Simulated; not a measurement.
# GaAs: Cl on a As site

Aim: put Cl on a As site into a supercell of GaAs, relax it, and see where its spin, its levels and any extra charge sit.

Program: an electronic-structure code. Level of theory: DFT PBE, scalar-relativistic, plane waves, PAW. These are calculated values, not measurements.

### Step 1. Starting point

The structure is cubic, space group F-43m (No. 216). The conventional cell has a = 5.654 Å, b = 5.654 Å, c = 5.654 Å, α = 90.00°, β = 90.00°, γ = 90.00°. Around Ga (site symmetry -43m) lie 4 As at 2.45 Å. As (site symmetry -43m) is surrounded by 4 Ga at 2.45 Å.

As a file:

```cif
data_structure
_symmetry_space_group_name_H-M 'F-43m'
_symmetry_Int_Tables_number 216
_cell_length_a 5.6537
_cell_length_b 5.6537
_cell_length_c 5.6537
_cell_angle_alpha 90.000
_cell_angle_beta 90.000
_cell_angle_gamma 90.000
_cell_volume 180.72
loop_
_atom_site_label
_atom_site_type_symbol
_atom_site_symmetry_multiplicity
_atom_site_Wyckoff_symbol
_atom_site_fract_x
_atom_site_fract_y
_atom_site_fract_z
_atom_site_occupancy
Ga1 Ga 4 a 0.00000 0.00000 0.00000 1
As1 As 4 c 0.25000 0.75000 0.75000 1
```

The runs take a perfect supercell of 54 atoms; the defect goes to fractional position (0.083, 0.083, 0.083).

### Step 2. The perfect supercell

The input, input.yaml:

```yaml
crystal:
  lattice:
    - [0.0, 8.48055, 8.48055]
    - [8.48055, 0.0, 8.48055]
    - [8.48055, 8.48055, 0.0]
  atoms:
    - { symbol: Ga, position: [0.0, 0.0, 0.0] }
    - { symbol: Ga, position: [0.0, 0.0, 0.333333] }
    - { symbol: Ga, position: [0.0, 0.0, 0.666667] }
    - { symbol: Ga, position: [0.0, 0.333333, 0.0] }
    - { symbol: Ga, position: [0.0, 0.333333, 0.333333] }
    - { symbol: Ga, position: [0.0, 0.333333, 0.666667] }
    - { symbol: Ga, position: [0.0, 0.666667, 0.0] }
    - { symbol: Ga, position: [0.0, 0.666667, 0.333333] }
    - { symbol: Ga, position: [0.0, 0.666667, 0.666667] }
    - { symbol: Ga, position: [0.333333, 0.0, 0.0] }
    - { symbol: Ga, position: [0.333333, 0.0, 0.333333] }
    - { symbol: Ga, position: [0.333333, 0.0, 0.666667] }
    - { symbol: Ga, position: [0.333333, 0.333333, 0.0] }
    - { symbol: Ga, position: [0.333333, 0.333333, 0.333333] }
    - { symbol: Ga, position: [0.333333, 0.333333, 0.666667] }
    - { symbol: Ga, position: [0.333333, 0.666667, 0.0] }
    - { symbol: Ga, position: [0.333333, 0.666667, 0.333333] }
    - { symbol: Ga, position: [0.333333, 0.666667, 0.666667] }
    - { symbol: Ga, position: [0.666667, 0.0, 0.0] }
    - { symbol: Ga, position: [0.666667, 0.0, 0.333333] }
    - { symbol: Ga, position: [0.666667, 0.0, 0.666667] }
    - { symbol: Ga, position: [0.666667, 0.333333, 0.0] }
    - { symbol: Ga, position: [0.666667, 0.333333, 0.333333] }
    - { symbol: Ga, position: [0.666667, 0.333333, 0.666667] }
    - { symbol: Ga, position: [0.666667, 0.666667, 0.0] }
    - { symbol: Ga, position: [0.666667, 0.666667, 0.333333] }
    - { symbol: Ga, position: [0.666667, 0.666667, 0.666667] }
    - { symbol: As, position: [0.083333, 0.083333, 0.083333] }
    - { symbol: As, position: [0.083333, 0.083333, 0.416667] }
    - { symbol: As, position: [0.083333, 0.083333, 0.75] }
    - { symbol: As, position: [0.083333, 0.416667, 0.083333] }
    - { symbol: As, position: [0.083333, 0.416667, 0.416667] }
    - { symbol: As, position: [0.083333, 0.416667, 0.75] }
    - { symbol: As, position: [0.083333, 0.75, 0.083333] }
    - { symbol: As, position: [0.083333, 0.75, 0.416667] }
    - { symbol: As, position: [0.083333, 0.75, 0.75] }
    - { symbol: As, position: [0.416667, 0.083333, 0.083333] }
    - { symbol: As, position: [0.416667, 0.083333, 0.416667] }
    - { symbol: As, position: [0.416667, 0.083333, 0.75] }
    - { symbol: As, position: [0.416667, 0.416667, 0.083333] }
    - { symbol: As, position: [0.416667, 0.416667, 0.416667] }
    - { symbol: As, position: [0.416667, 0.416667, 0.75] }
    - { symbol: As, position: [0.416667, 0.75, 0.083333] }
    - { symbol: As, position: [0.416667, 0.75, 0.416667] }
    - { symbol: As, position: [0.416667, 0.75, 0.75] }
    - { symbol: As, position: [0.75, 0.083333, 0.083333] }
    - { symbol: As, position: [0.75, 0.083333, 0.416667] }
    - { symbol: As, position: [0.75, 0.083333, 0.75] }
    - { symbol: As, position: [0.75, 0.416667, 0.083333] }
    - { symbol: As, position: [0.75, 0.416667, 0.416667] }
    - { symbol: As, position: [0.75, 0.416667, 0.75] }
    - { symbol: As, position: [0.75, 0.75, 0.083333] }
    - { symbol: As, position: [0.75, 0.75, 0.416667] }
    - { symbol: As, position: [0.75, 0.75, 0.75] }
basis:
  ecutwfc: 420
  fft_grid_basis: typed
kpoints:
  mp_grid: { grid: [1, 1, 1] }
hamiltonian:
  xc: pbe
  pseudopotentials: { kind: paw }
scf:
  occupations: { method: gaussian, width: 0.05 }
output:
  forces: true
  stress: false
  eigenvalues: true
  bader: false
  write_density: true
  volumetric_format: npy
```

Command:

```console
$ dft run input.yaml --threads 8 --pin off --max-ram 16384MiB --backend cpu --events-out ev --progress --plain --runs-dir out
```

The log of the run (excerpt; [...] marks lines left out):

```text
Warning: the atoms were moved onto the symmetric positions of the space group found under crystal.symmetry.tolerance 1.0e-5 (fractional; no operation is sought that the atoms, as they stand in a round, miss by more than twice it, and no atom is moved by as much as it), and the run uses [...]
Warning: RAYON_NUM_THREADS=8 ignored (pool sized by the plan → 8); use --threads N
[...]
Pseudopotentials: kind: paw
Pseudopotential: Ga, paw, valence charge 13, recommended cutoff 420 eV (normal), Ga.paw
Pseudopotential: As, paw, valence charge 15, recommended cutoff 420 eV (normal), As.paw
Functional definition: PBE
[...]
Crystal: 54 atoms, lattice volume = 1219.838 Å³
Basis set: ecut = 420 eV, 23829 PW (Γ), exchange–correlation on 162×162×162 points (8 copies of the dense FFT grid, shifted against one another)
[...]
k-points: 1
[...]
SCF iter   1: F=—  HF=-233260.003263 eV  |F-HF|=—  |Δ(HF+E_count)|=         —  Δρ=5.14e-3  dr2=3.65e-1  ethr=1.77e-3  ⟨swp⟩=5.0  Hψ=1490  notcnv=0  defer=27
[...]
SCF iter   9: F=-233259.910695 eV  HF=-233259.910695 eV  |F-HF|=5.24e-8  |Δ(HF+E_count)|=   3.62e-7  Δρ=2.11e-6  dr2=2.84e-8  ethr=1.32e-11  ⟨swp⟩=10.0  Hψ=1859  notcnv=0
[...]
SCF converged after 9 iterations
Free energy (F): -233259.910695 eV
[...]
E sigma→0 (E₀):  -233259.910695 eV
Fermi energy:    8.551590 eV
[...]
--- Forces (eV/Å), atoms counted from 1 ---
  atom   1  Ga    -0.00000000     0.00000000     0.00000000
  atom   2  Ga    -0.00000000     0.00000000    -0.00000000
  atom   3  Ga    -0.00000000     0.00000000     0.00000000
  atom   4  Ga    -0.00000000     0.00000000     0.00000000
  atom   5  Ga    -0.00000000     0.00000000     0.00000000
  atom   6  Ga    -0.00000000     0.00000000     0.00000000
  atom   7  Ga    -0.00000000     0.00000000    -0.00000000
  atom   8  Ga    -0.00000000     0.00000000    -0.00000000
[...]
--- Band table (eV) ---
[...]
```

Wall time 16 s (8 threads of Arm Neoverse N1, shared host); peak memory 1.9 GiB.

### Step 3. Relaxing the defect cell

Atoms within 3.2 Å of the site are nudged at random by about 0.03 Å and given small starting moments, so that symmetry and spin can break.

Edit input.yaml of step 2 so:

```diff
@@ -6,6 +6,6 @@
   atoms:
-    - { symbol: Ga, position: [0.0, 0.0, 0.0] }
-    - { symbol: Ga, position: [0.0, 0.0, 0.333333] }
+    - { symbol: Ga, position: [0.0004604769, 0.0012181677, 0.0009279088], spin: 0.5 }
+    - { symbol: Ga, position: [-0.0031959627, -0.0021274364, 0.3343042359], spin: 0.5 }
     - { symbol: Ga, position: [0.0, 0.0, 0.666667] }
-    - { symbol: Ga, position: [0.0, 0.333333, 0.0] }
+    - { symbol: Ga, position: [-0.0026823058, 0.3359913061, -0.0010547825], spin: 0.5 }
     - { symbol: Ga, position: [0.0, 0.333333, 0.333333] }
@@ -15,3 +15,3 @@
     - { symbol: Ga, position: [0.0, 0.666667, 0.666667] }
-    - { symbol: Ga, position: [0.333333, 0.0, 0.0] }
+    - { symbol: Ga, position: [0.3284287524, -0.0011614396, 0.0063725134], spin: 0.5 }
     - { symbol: Ga, position: [0.333333, 0.0, 0.333333] }
@@ -33,3 +33,3 @@
     - { symbol: Ga, position: [0.666667, 0.666667, 0.666667] }
-    - { symbol: As, position: [0.083333, 0.083333, 0.083333] }
+    - { symbol: Cl, position: [0.086574898, 0.0853635296, 0.0824776794], spin: 0.5 }
     - { symbol: As, position: [0.083333, 0.083333, 0.416667] }
@@ -60,2 +60,4 @@
     - { symbol: As, position: [0.75, 0.75, 0.75] }
+magnetization:
+  spin_polarized: true
 basis:
@@ -73,5 +75,10 @@
   stress: false
-  eigenvalues: true
+  eigenvalues: false
   bader: false
-  write_density: true
+  write_density: false
   volumetric_format: npy
+  populations: true
+relax:
+  adjacent_minimum: "off"
+  max_steps: 25
+  f_tol: 0.05
```

Command:

```console
$ dft run input.yaml --threads 8 --pin off --max-ram 16384MiB --backend cpu --events-out ev --progress --plain --runs-dir out
```

The log of the run:

```text
settings of this run that can trade accuracy for cost: output.eigenvalues: false. Do not mix this run's numbers with those of runs without the same settings; the input reference describes each key
Warning: RAYON_NUM_THREADS=8 ignored (pool sized by the plan → 8); use --threads N
Engine: dft, aarch64-unknown-linux-gnu
[... 2 set-up lines as earlier in the session ...]
Pseudopotential: Cl, paw, valence charge 7, recommended cutoff 420 eV (normal), Cl.paw
[... 2 set-up lines as earlier in the session ...]
  parameter kappa = 0.804
  parameter beta = 0.06672455060314922
  exchange = pbe_x(kappa = kappa, mu = beta*pi^2/3)
  correlation = pbe_c(beta = beta)
Crystal: 54 atoms, lattice volume = 1219.838 Å³
Basis set: ecut = 420 eV, 23829 PW (Γ), exchange–correlation on 162×162×162 points (8 copies of the dense FFT grid, shifted against one another)
Bands: 451, of which v1, the nominal top of the filled ones, is band 374 counted from 1 (373 counted from 0)
Symmetry: 1 space group operations
Space group: P1 (ITA 1), of the structure as read, at distance tolerance 1.1e-4 Å
Magnetic group: BNS 1.1 (UNI 1), of the structure as read, at distance tolerance 1.1e-4 Å
k-points: 1
Non-local potential: Ga, projectors of the file, l = 0: 2, l = 1: 2, l = 2: 3, l = 3: 1
Non-local potential: Cl, projectors of the file, l = 0: 2, l = 1: 2, l = 2: 2
Non-local potential: As, projectors of the file, l = 0: 2, l = 1: 2, l = 2: 3, l = 3: 1
PAW form: soft (Blöchl's): semilocal exchange-correlation on the pseudo side does not see the compensation charge
PAW one-centre angular grid: Ga, 590 points (default); XC on 64 Gauss nodes
PAW one-centre angular grid: Cl, 110 points (default); XC on 64 Gauss nodes
PAW one-centre angular grid: As, 590 points (default); XC on 64 Gauss nodes
Initial density: superposition of atomic densities (chi_scale 0.1, normalization cell, long waves kept (reshape's long-wave potential 0.42 eV rms))
Starting moments: Σ|m| = 2.5 μB on 5 of 54 sites
Initial wavefunctions: pseudopotential atomic-orbital guess
Functional: x = pbe(κ = 0.804, μ = 0.2195149727645171), c = pbe(β = 0.06672455060314922)
SCF iter   1: F=—  HF=-229498.171811 eV  |F-HF|=—  |Δ(HF+E_count)|=         —  Δρ=2.74e-2 (↑2.74e-2 ↓2.69e-2)  dr2=6.84e1  dr2_m=2.05e0  M=0.000 μB ∫|m|=0.260 μB  β_m=0.30  ethr=3.10e-3  ⟨swp⟩=6.0  Hψ=3514  notcnv=0
preconditioner: auto → Resta (q_TF=auto, 2.515 Å⁻¹)  ε∞=3.7  [insulator: Δε(μ)=0.707 eV  Ē_g=14.244 eV  σ=0.050 eV  W_gap=1.00  n_scr=330 (ndim 8)  ℏωp=23.5 eV  f_vac=0.001  D(μ)=0.00/eV (n_scr^D=0)  ε∞_Penn≈3.7]
spin=Collinear: Resta preconditioning applied to the charge; magnetization (m = ρ↑ − ρ↓) channel mixes plain (no charge-response kernel on spin).
SCF iter   2: F=—  HF=-229487.922731 eV  |F-HF|=—  |Δ(HF+E_count)|=    1.02e1  Δρ=1.90e-2 (↑1.83e-2 ↓1.90e-2)  dr2=2.28e1  dr2_m=1.03e0  M=0.000 μB ∫|m|=0.204 μB  β_m=0.30  ethr=3.10e-3  ⟨swp⟩=2.0  Hψ=1542  notcnv=0  defer=138
SCF iter   3: F=—  HF=-229483.633607 eV  |F-HF|=—  |Δ(HF+E_count)|=    4.29e0  Δρ=1.06e-2 (↑9.81e-3 ↓1.06e-2)  dr2=3.01e0  dr2_m=5.15e-1  M=0.000 μB ∫|m|=0.150 μB  β_m=0.30  ethr=3.05e-3  ⟨swp⟩=4.0  Hψ=2327  notcnv=0  defer=138
SCF iter   4: F=—  HF=-229483.279048 eV  |F-HF|=—  |Δ(HF+E_count)|=   3.55e-1  Δρ=5.82e-3 (↑5.82e-3 ↓5.35e-3)  dr2=4.48e-1  dr2_m=2.57e-1  M=0.000 μB ∫|m|=0.113 μB  β_m=0.30  ethr=4.03e-4  ⟨swp⟩=2.0  Hψ=1542  notcnv=0  defer=138
SCF iter   5: F=—  HF=-229483.352137 eV  |F-HF|=—  |Δ(HF+E_count)|=   7.31e-2  Δρ=3.79e-3 (↑3.79e-3 ↓3.46e-3)  dr2=1.04e-1  dr2_m=1.28e-1  M=0.000 μB ∫|m|=0.085 μB  β_m=0.30  ethr=5.99e-5  ⟨swp⟩=2.0  Hψ=1268  notcnv=0  defer=138
SCF iter   6: F=—  HF=-229483.407620 eV  |F-HF|=—  |Δ(HF+E_count)|=   5.55e-2  Δρ=2.61e-3 (↑2.27e-3 ↓2.61e-3)  dr2=1.60e-2  dr2_m=6.38e-2  M=0.000 μB ∫|m|=0.064 μB  β_m=0.30  ethr=1.39e-5  ⟨swp⟩=2.0  Hψ=1354  notcnv=0  defer=138
[... 126 lines left out ...]
    - { symbol: Cl, position: [0.08469628472471114, 0.08387416227459021, 0.08334691789568116] }
    - { symbol: As, position: [0.08381464653671877, 0.08393253863252426, 0.41666579357427985] }
    - { symbol: As, position: [0.0837582541602482, 0.08404575745745248, 0.7490695124463906] }
    - { symbol: As, position: [0.08379490158356209, 0.4168231751210467, 0.08394948840326416] }
    - { symbol: As, position: [0.08303682861604994, 0.4165723234738084, 0.41672285042560847] }
    - { symbol: As, position: [0.08383263064519447, 0.41680432933126693, 0.7486447601849056] }
    - { symbol: As, position: [0.0837890328344148, 0.7490561237279596, 0.08411836392753996] }
    - { symbol: As, position: [0.08386573649480861, 0.7485606911379254, 0.416750482511967] }
    - { symbol: As, position: [0.08247245331933217, 0.7503887466443222, 0.7502887983898507] }
    - { symbol: As, position: [0.4166669851828365, 0.08403948656547044, 0.08419930311810464] }
    - { symbol: As, position: [0.4164223906193676, 0.08317621618362436, 0.4169792335152556] }
    - { symbol: As, position: [0.41642800133494273, 0.08403042814408601, 0.7489353583611271] }
    - { symbol: As, position: [0.41642904584640295, 0.4167438946060007, 0.08336725170425846] }
    - { symbol: As, position: [0.41657677662713294, 0.41649213459928386, 0.41686998706276684] }
    - { symbol: As, position: [0.4168574625311478, 0.41704207028822265, 0.7497506495205011] }
    - { symbol: As, position: [0.4165384819876377, 0.7486098082717727, 0.08424164919389787] }
    - { symbol: As, position: [0.41685465461433097, 0.7496151862774489, 0.4171435056044168] }
    - { symbol: As, position: [0.41676491519580483, 0.7497351640814571, 0.7498786612118008] }
    - { symbol: As, position: [0.748671851937514, 0.08416096043711724, 0.0841831783385662] }
    - { symbol: As, position: [0.7486904128491562, 0.08394904121558988, 0.4165594604068437] }
    - { symbol: As, position: [0.7500205029951337, 0.08270324824442188, 0.7503408870943367] }
    - { symbol: As, position: [0.748569087335426, 0.4166294669381679, 0.08404158714494647] }
    - { symbol: As, position: [0.7494832959336497, 0.41698413689601127, 0.41705712614559043] }
    - { symbol: As, position: [0.7494780304105461, 0.4170370222797465, 0.7497684316085689] }
    - { symbol: As, position: [0.7500750838774027, 0.7503380869185449, 0.08280477430582711] }
    - { symbol: As, position: [0.7495044215629239, 0.7497090649634326, 0.41708733285261734] }
    - { symbol: As, position: [0.7498869234070071, 0.7503657903524783, 0.7503448475673353] }
--- Löwdin populations: 54 sites ---
  site symbol       q [e]    m [muB]
     0     Ga     12.8636    -0.0000
     1     Ga     12.8622    -0.0000
     2     Ga     12.9306     0.0000
     3     Ga     12.8618     0.0000
     4     Ga     12.8904     0.0000
     5     Ga     12.8904     0.0000
     6     Ga     12.9305     0.0000
     7     Ga     12.8905     0.0000
     8     Ga     12.9303     0.0000
     9     Ga     12.8610    -0.0000
    10     Ga     12.8903     0.0000
    11     Ga     12.8904     0.0000
    12     Ga     12.8903     0.0000
    13     Ga     12.8903     0.0000
    14     Ga     12.8903     0.0000
    15     Ga     12.8904     0.0000
    16     Ga     12.8903     0.0000
    17     Ga     12.8888     0.0000
    18     Ga     12.9305    -0.0000
    19     Ga     12.8904     0.0000
    20     Ga     12.9304    -0.0000
    21     Ga     12.8904     0.0000
    22     Ga     12.8904     0.0000
    23     Ga     12.8889     0.0000
    24     Ga     12.9303    -0.0000
    25     Ga     12.8889     0.0000
    26     Ga     12.8889     0.0000
    27     Cl      7.0766    -0.0000
    28     As     15.0587     0.0000
    29     As     15.0586     0.0000
    30     As     15.0589    -0.0000
    31     As     15.0692    -0.0000
    32     As     15.0591    -0.0000
    33     As     15.0586     0.0000
    34     As     15.0590     0.0000
    35     As     15.0670    -0.0000
    36     As     15.0589     0.0000
    37     As     15.0691    -0.0000
    38     As     15.0591     0.0000
    39     As     15.0691    -0.0000
    40     As     15.0692    -0.0000
    41     As     15.0720    -0.0000
    42     As     15.0592     0.0000
    43     As     15.0720    -0.0000
    44     As     15.0720    -0.0000
    45     As     15.0587     0.0000
    46     As     15.0591     0.0000
    47     As     15.0670    -0.0000
    48     As     15.0593    -0.0000
    49     As     15.0720    -0.0000
    50     As     15.0720    -0.0000
    51     As     15.0670    -0.0000
    52     As     15.0720    -0.0000
    53     As     15.0671    -0.0000
  spilling = 0.001441 (of n_electrons = 748.000000)
settings of this run that can trade accuracy for cost: output.eigenvalues: false. Do not mix this run's numbers with those of runs without the same settings; the input reference describes each key
```

Run time: 1.7 min. Hardware: 8 threads of Arm Neoverse N1, shared host; peak memory 3.1 GiB.

```csv
step,energy from step 1 (eV),largest force component (eV/Å)
1,0.000,1.165
2,-0.384,0.228
3,-0.413,0.012
4,-0.413,0.012
```

[end of part 1 of 3]
